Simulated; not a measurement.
**ZrNbCN under changes of volume**

One of the cells (11.962 Å³/atom); the others are scaled copies at fixed shape and fractional positions:

```
CELL_PARAMETERS angstrom
1.61401 0.93185 5.30241
-1.61401 0.93185 5.30241
0.00000 -1.86370 5.30241
ATOMIC_POSITIONS crystal
Nb 0.25322 0.25322 0.25322
Zr 0.74765 0.74765 0.74765
N 0.50240 0.50240 0.50240
C 0.99672 0.99672 0.99672
```

The cell comes from a database or a generator and needn't be the stable form of this composition.

- Program: an electronic-structure code
- Functional: r2SCAN
- Potentials or basis: built-in PAW
- Cutoff: 500 eV (not typed: the program's choice for these potentials)
- k mesh: 10 × 10 × 10
- Occupations: fermi-dirac, width 0.05 eV
- Spin: no spin polarisation

```tsv
volume (Å³/atom)	energy over the lowest point (meV/atom)	pressure (GPa)	largest force (eV/Å)
11.245	19.58	13.2	0.259
11.484	5.02	6.5	0.162
11.723	0.00	0.4	0.072
11.962	?	?	?
12.202	14.88	-10.0	0.094
12.441	33.13	-14.4	0.169
12.680	57.63	-18.3	0.239
```

Question: What does the run at 11.962 Å³/atom give?

Answer: Energy over the lowest point 3.58 meV/atom; pressure -5.1 GPa; largest force 0.059 eV/Å.

Worked out: A Birch-Murnaghan fit of order 3 (a polynomial in V^(-2/3)) to the other rows has its minimum at 11.74 Å³/atom with B0 = V·E''(V) = 280 GPa and B' = 4.2 at fixed shape and positions, which overstates the stiffness. It gives 3.55 meV/atom at 11.962 Å³/atom, against the run's 3.58, and -dE/dV = -5.1 GPa, against -5.1.

Energies are extrapolated to zero smearing.

Caveats: the PAW data sets come from PBE, with cores solved anew for the run's functional, which leaves a small shift of forces and pressure.

Time and hardware: 7 timed runs behind this (r2SCAN single point; inputs of 4 atoms) needed 15 to 25 s of wall time each (median 18 s), on 2 threads of AMD EPYC 7R43 (Zen 3). Launch command: `dft run input.yaml --threads 2 --pin off --max-ram 5632MiB --backend cpu --events-out ev --progress --plain --runs-dir out`. The hosts were shared with other jobs. The program was a development build.
